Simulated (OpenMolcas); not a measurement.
# Nd²⁺ among point charges: CASSCF levels and susceptibility

Aim: the splitting of the states of Nd²⁺ in the field of 8 point charges, its lowest levels with spin-orbit coupling and its magnetic susceptibility.

Method: state-averaged CASSCF, spin-orbit coupling by RASSI with atomic mean-field integrals. Code: OpenMolcas 26.06.

**1. What is computed**

* Species: Nd²⁺ (neodymium, Z = 60, 58 electrons)
* Basis: ANO-RCC-VDZP [7s6p4d2f1g], 68 functions
* Scalar Hamiltonian: DKH2, point nucleus
* Inactive shells: 1s 2s 2p 3s 3p 3d 4s 4p 4d 5s 5p
* Active space: 4 electrons in 7 orbitals (4f)
* Some configurations of this space: 4f⁴
* Orbitals: optimised for the highest spin of each parity, averaged over all roots

The outer shells:

4f4
```
4f [↑ ][↑ ][↑ ][↑ ][  ][  ][  ]
```

The ion sits among 8 point charges of -1.5 e arranged as a hexagonal bipyramid (D6h), 2.92 Å from the ion, with the axial distance 3.066 Å.

The work runs as a chain of OpenMolcas steps in one folder; each step below is one input file. Labels, J, g values, rates, χT and fits are worked out afterwards by a script from the matrices that RASSI stores. The input lists half of the charges; inversion (Group=XYZ) makes the rest.

**2. One- and two-electron integrals**

Contents of a.inp:

```
&GATEWAY
Coord
1

Nd 0.0 0.0 0.0
Basis=ANO-RCC-VDZP
Group=XYZ
NoMove
AngMom=0.0 0.0 0.0
AMFI
XField
4 Angstrom 0
2.920000 0.000000 0.000000 -1.500000
1.460000 2.528794 0.000000 -1.500000
1.460000 -2.528794 0.000000 -1.500000
0.000000 0.000000 3.066000 -1.500000
&SEWARD
```

Launch:

```console
> OMP_NUM_THREADS=1 MOLCAS_MEM=2252 MOLCAS_PROJECT=a pymolcas a.inp > a.log
```

Output:

```text
Basis set label: ND.ANO-RCC...7S6P4D2F1G.

      Electronic valence basis set:
      ------------------
      Associated Effective Charge  60.000000 au
      Associated Actual Charge     60.000000 au
      Nuclear Model: Point charge

      Shell  nPrim  nBasis  Cartesian Spherical Contaminant
         s      25       7        X
         p      22       6        X
         d      15       4                 X
         f      11       2                 X
         g       4       1                 X
                  Relativistic Douglas-Kroll-Hess integrals:
                    - DKH order of Hamiltonian: 2
                    - DKH order of Properties : 0
                  Atomic mean-field integrals
```

**3. CASSCF: quintets of even parity, 35 roots**

Contents of a.inp:

```
&RASSCF
FileOrb=start.orb
Symmetry=1
Spin=5
nActEl=4 0 0
Inactive=15 12
Ras2=0 7
CIRoot=35 35 1
SDav=35
CIMx=300
Iter=120 100
PrWF=0.3
OrbListing=Nothing
MaxOrb=0
>>> COPY $Project.JobIph JOB001
```

start.orb holds the contracted functions of the basis, ordered by shell, or the orbitals of the step before.

Output, cut to the lines that bear on the results:

```text
[...]
      Number of active orbitals                  7
[...]
      Spin quantum number                      2.0
[...]
      Active orbitals                            0   7
[...]
      Number of CSFs                            35
      Number of root(s) required                35
[...]
      Convergence after 10 iterations
[...]
      Natural orbitals and occupation numbers for root  1
      sym 2:   0.556087   0.443914   0.999999   0.002647   0.997353   0.555264   0.444736
      Natural orbitals and occupation numbers for root  2
      sym 2:   0.556084   0.443917   0.997353   0.002647   0.999999   0.555262   0.444739
      Natural orbitals and occupation numbers for root  3
      sym 2:   0.534654   0.499455   0.501340   0.996883   0.501340   0.499455   0.466872
::    RASSCF root number  1 Total energy:  -9619.76882647
::    RASSCF root number  2 Total energy:  -9619.76882647
::    RASSCF root number  3 Total energy:  -9619.76868192
[...]
::    RASSCF root number 27 Total energy:  -9619.67163669
::    RASSCF root number 28 Total energy:  -9619.67163669
::    RASSCF root number 29 Total energy:  -9619.67144337
::    RASSCF root number 30 Total energy:  -9619.67120227
```

**4. Reference wave functions, triplets of even parity, 162 roots**

Contents of a.inp:

```
&RASSCF
FileOrb=start.orb
Symmetry=1
Spin=3
nActEl=4 0 0
Inactive=15 12
Ras2=0 7
CIRoot=162 162 1
SDav=210
CIMx=300
Iter=120 100
PrWF=0.3
OrbListing=Nothing
MaxOrb=0
CIOnly
>>> COPY $Project.JobIph JOB002
```

Launch:

```console
> OMP_NUM_THREADS=1 MOLCAS_MEM=2252 MOLCAS_PROJECT=a pymolcas a.inp > a.log
```

Output, cut to the lines that bear on the results:

```text
[...]
      Number of active orbitals                  7
[...]
      Spin quantum number                      1.0
[...]
      Active orbitals                            0   7
[...]
      Number of CSFs                           210
      Number of root(s) required               162
[...]
      Natural orbitals and occupation numbers for root  1
      sym 2:   0.538718   0.594982   0.598707   0.562054   0.598707   0.594982   0.511848
      Natural orbitals and occupation numbers for root  2
      sym 2:   0.541046   0.591091   0.600164   0.557264   0.596323   0.599029   0.515084
      Natural orbitals and occupation numbers for root  3
      sym 2:   0.540995   0.600786   0.596296   0.557804   0.588793   0.600206   0.515120
::    RASSCF root number  1 Total energy:  -9619.69652227
::    RASSCF root number  2 Total energy:  -9619.69647901
::    RASSCF root number  3 Total energy:  -9619.69647901
[...]
::    RASSCF root number 27 Total energy:  -9619.66964661
::    RASSCF root number 28 Total energy:  -9619.66964661
::    RASSCF root number 29 Total energy:  -9619.66927063
::    RASSCF root number 30 Total energy:  -9619.66907437
```

CIOnly: the orbitals of an earlier block are kept, and only the CI is solved.

**5. Reference wave functions, singlets of even parity, 162 roots**

Contents of a.inp:

```
&RASSCF
FileOrb=start.orb
Symmetry=1
Spin=1
nActEl=4 0 0
Inactive=15 12
Ras2=0 7
CIRoot=162 162 1
SDav=196
CIMx=300
Iter=120 100
PrWF=0.3
OrbListing=Nothing
MaxOrb=0
CIOnly
>>> COPY $Project.JobIph JOB003
```

Launch:

```console
> OMP_NUM_THREADS=1 MOLCAS_MEM=2252 MOLCAS_PROJECT=a pymolcas a.inp > a.log
```

Output, cut to the lines that bear on the results:

```text
[...]
      Number of active orbitals                  7
[...]
      Spin quantum number                      0.0
[...]
      Active orbitals                            0   7
[...]
      Number of CSFs                           196
      Number of root(s) required               162
[...]
      Natural orbitals and occupation numbers for root  1
      sym 2:   0.444494   0.705247   0.426299   0.936508   0.426299   0.705247   0.355906
      Natural orbitals and occupation numbers for root  2
      sym 2:   0.227810   0.654485   0.328890   0.878718   0.730335   0.653495   0.526267
      Natural orbitals and occupation numbers for root  3
      sym 2:   0.217541   0.686760   0.403338   0.874479   0.753485   0.625459   0.438938
::    RASSCF root number  1 Total energy:  -9619.65366644
::    RASSCF root number  2 Total energy:  -9619.65361731
::    RASSCF root number  3 Total energy:  -9619.65361731
[...]
::    RASSCF root number 27 Total energy:  -9619.62882875
::    RASSCF root number 28 Total energy:  -9619.62882875
::    RASSCF root number 29 Total energy:  -9619.62707210
::    RASSCF root number 30 Total energy:  -9619.62707210
```

CIOnly: the orbitals of an earlier block are kept, and only the CI is solved.

**6. RASSI: spin-orbit coupling between the states**

Contents of a.inp:

```
&RASSI
NrOfJobIphs=3 32 106 31
1 2 3 4 5 6 7 8 9 10 11 12 13 14 15 16 17 18 19 20 21 22 23 24 25 26 27
28 29 30 31 32
1 2 3 4 5 6 7 8 9 10 11 12 13 14 15 16 17 18 19 20 21 22 23 24 25 26 27
28 29 30 31 32 33 34 35 36 37 38 39 40 41 42 43 44 45 46 47 48 49 50 51
52 53 54 55 56 57 58 59 60 61 62 63 64 65 66 67 68 69 70 71 72 73 74 75
76 77 78 79 80 81 82 83 84 85 86 87 88 89 90 91 92 93 94 95 96 97 98 99
100 101 102 103 104 105 106
1 2 3 4 5 6 7 8 9 10 11 12 13 14 15 16 17 18 19 20 21 22 23 24 25 26 27
28 29 30 31
IphNames
JOB001
JOB002
JOB003
EJob
SpinOrbit
DIPRint=1.0
SOCoupling=1000.0
Subsets=2
Property=9
'ANGMOM' 1 'ANGMOM' 2 'ANGMOM' 3 'MLTPL  1' 1 'MLTPL  1' 2 'MLTPL  1' 3
'AMFI' 1 'AMFI' 2 'AMFI' 3
SOProperty=3
'ANGMOM' 1 'ANGMOM' 2 'ANGMOM' 3
```

Launch:

```console
> OMP_NUM_THREADS=1 MOLCAS_MEM=2252 MOLCAS_PROJECT=a pymolcas a.inp > a.log
```

Output, cut to the lines that bear on the results:

```text
SPIN-FREE ENERGIES:
  (Shifted by EMIN (a.u.) =      -9619.7688264679)
 SF State       Relative EMIN(au)   Rel lowest level(eV)    D:o, cm**(-1)      L_eff
     1             0.0000000000        0.0000000000              0.0000         6.0
     2             0.0000000000        0.0000000000              0.0000         6.0
     3             0.0001445508        0.0039334280             31.7252         6.0
     4             0.0001527644        0.0041569312             33.5279         6.0
     5             0.0004539230        0.0123518738             99.6246         6.0
     6             0.0004539230        0.0123518738             99.6246         6.0
     7             0.0008827628        0.0240212002            193.7440         6.0
     8             0.0013924437        0.0378903221            305.6061         6.0
     9             0.0017307937        0.0470972950            379.8653         6.0
    10             0.0017307937        0.0470972950            379.8653         6.0
[...]
Eigenvalues of complex Hamiltonian:
   -----------------------------------
  (Shifted by EMIN (a.u.) =      -9619.7688264679)
 SO State       Relative EMIN(au)   Rel lowest level(eV)    D:o, cm**(-1)     J-value
     1            -0.0148085871        0.0000000001              0.0000         1.6
     2            -0.0148085871        0.0000000000              0.0000         1.6
     3            -0.0146353062        0.0047152129             38.0308         2.9
     4            -0.0144596909        0.0094939494             76.5739         2.9
     5            -0.0137864418        0.0278139899            224.3350         3.5
     6            -0.0137864418        0.0278139916            224.3350         3.5
     7            -0.0131470577        0.0452125175            364.6635         3.9
     8            -0.0131470578        0.0452125155            364.6635         3.9
     9            -0.0129026567        0.0518630087            418.3034         4.0
    10            -0.0093825437        0.1476501633           1190.8789         1.8
    11            -0.0093825437        0.1476501634           1190.8789         1.8
[...]
```

These steps took 57 s in all on 1 thread, shared host.

States without spin-orbit coupling:

| state | degeneracy | E (cm-1) | free-ion L (%) |
| --- | --- | --- | --- |
| quintet | 2 | 0 | I (100) |
| quintet | 1 | 32 | I (100) |
| quintet | 1 | 34 | I (100) |
| quintet | 2 | 100 | I (100) |
| quintet | 1 | 194 | I (100) |
| quintet | 1 | 306 | I (100) |
| quintet | 2 | 380 | I (100) |
| quintet | 2 | 450 | I (100) |
| quintet | 1 | 475 | I (100) |
| quintet | 2 | 13338 | F (99) |
| quintet | 2 | 13349 | F (100) |
| quintet | 1 | 13430 | F (100) |
| quintet | 1 | 13524 | S (100) |
| quintet | 1 | 13793 | F (99) |
| quintet | 1 | 13862 | F (99) |
| triplet | 1 | 15869 | K (100) |
| triplet | 2 | 15878 | K (100) |
| triplet | 2 | 15906 | K (100) |
| triplet | 1 | 15944 | K (100) |
| triplet | 1 | 15948 | K (100) |
| triplet | 2 | 15992 | K (100) |
| triplet | 2 | 16034 | K (100) |
| triplet | 2 | 16054 | K (100) |
| triplet | 1 | 16061 | K (100) |

With spin-orbit coupling:

```tsv
E (cm-1)	Degeneracy	2S+1	J	abs mJ (%)	g
0.0	2	5	4.00	4 (99)	0.00 0.00 4.73
38.0	1	5	4.00	3 (100)	
76.6	1	5	4.01	3 (100)	
224.3	2	5	4.01	2 (99)	0.00 0.00 1.96
364.7	2	5	4.00	1 (100)	0.00 0.00 0.91
418.3	1	5	4.00	0 (100)	
1191	2	5	5.00	5 (100)	0.00 0.00 8.95
1259	2	5	5.00	4 (99)	0.00 0.00 6.93
1345	1	5	5.01	3 (100)	
1381	1	5	4.99	3 (100)	
1463	2	5	4.99	2 (99)	0.00 0.00 3.56
1529	2	5	5.00	1 (100)	0.00 0.00 1.84
1553	1	5	5.00	0 (100)	
2520	1	5	6.00	6 (100)	
2520	1	5	6.00	6 (100)	
2576	2	5	6.00	5 (100)	0.00 0.00 10.56
2655	2	5	6.00	4 (99)	0.00 0.00 8.42
2725	1	5	6.00	3 (100)	
2758	1	5	5.99	3 (100)	
2814	2	5	5.99	2 (99)	0.00 0.00 4.28
2859	2	5	6.00	1 (100)	0.00 0.00 2.20
2874	1	5	6.00	0 (100)	
3960	2	5	7.00	7 (100)	0.00 0.00 16.49
3985	1	5	7.00	6 (100)
```

The table of states holds 24 of 111 computed; the rest, higher up, is left out. Principal g values are given for doublets only; a zero marks a field direction without first-order Zeeman splitting.

Powder χT (cm³ K/mol): 0.71 at 2 K, 0.73 at 5 K, 0.76 at 10 K, 0.79 at 20 K, 0.83 at 50 K, 0.88 at 100 K, 0.92 at 150 K, 0.95 at 200 K, 0.98 at 250 K, 1.02 at 300 K.

Stevens parameters of the J = 4 multiplet, 418 cm⁻¹ wide (cm⁻¹): B20 = -8.466e+00, B40 = 5.669e-02, B60 = 9.768e-05, B66 = 8.088e-03.

Orbitals of the lowest block (energies include the constant potential of the surroundings):

```csv
shell,space,energy (hartree),mean occupation,⟨r²⟩ (bohr²)
1s,inactive,-1605.5751,2.000,0.000726
2s,inactive,-262.5134,2.000,0.0119
2p,inactive,-234.6806,6.000,0.00957
3s,inactive,-57.3717,2.000,0.0804
3p,inactive,-48.3486,6.000,0.0804
3d,inactive,-35.6364,10.000,0.0684
4s,inactive,-10.8088,2.000,0.416
4p,inactive,-7.7446,6.000,0.469
4d,inactive,-3.2302,10.000,0.584
4f,RAS2,,4.000,1.34
5s,inactive,-0.1593,2.000,2.53
5p,inactive,0.6711,6.000,3.41
```

**7. Results**

```
                                            quantity                                value
                                              method                               CASSCF
                              spin-free ground state  quintet, 2-fold in its orbital part
first state of the same spin within the active space                 quintet at 31.7 cm⁻¹
                                        lowest level         2-fold, g = 0.00, 0.00, 4.73
                                          next level                            38.0 cm⁻¹
                                         χT at 300 K                       1.02 cm³ K/mol
                           effective moment at 300 K                              2.85 μB
```

In words: The spin-free ground state (quintet) comes to 100 % from free-ion I terms and keeps the highest spin of the shell. The triplets, singlets rest on orbitals optimised for another spin in at least one step, which raises them against the optimised states. Not all states of the active space went into the spin-orbit step. High states of lower spin are left out of the spin-orbit mixing, and CASSCF puts spin-flip levels too high. This is an electrostatic model: the charges have no orbitals.
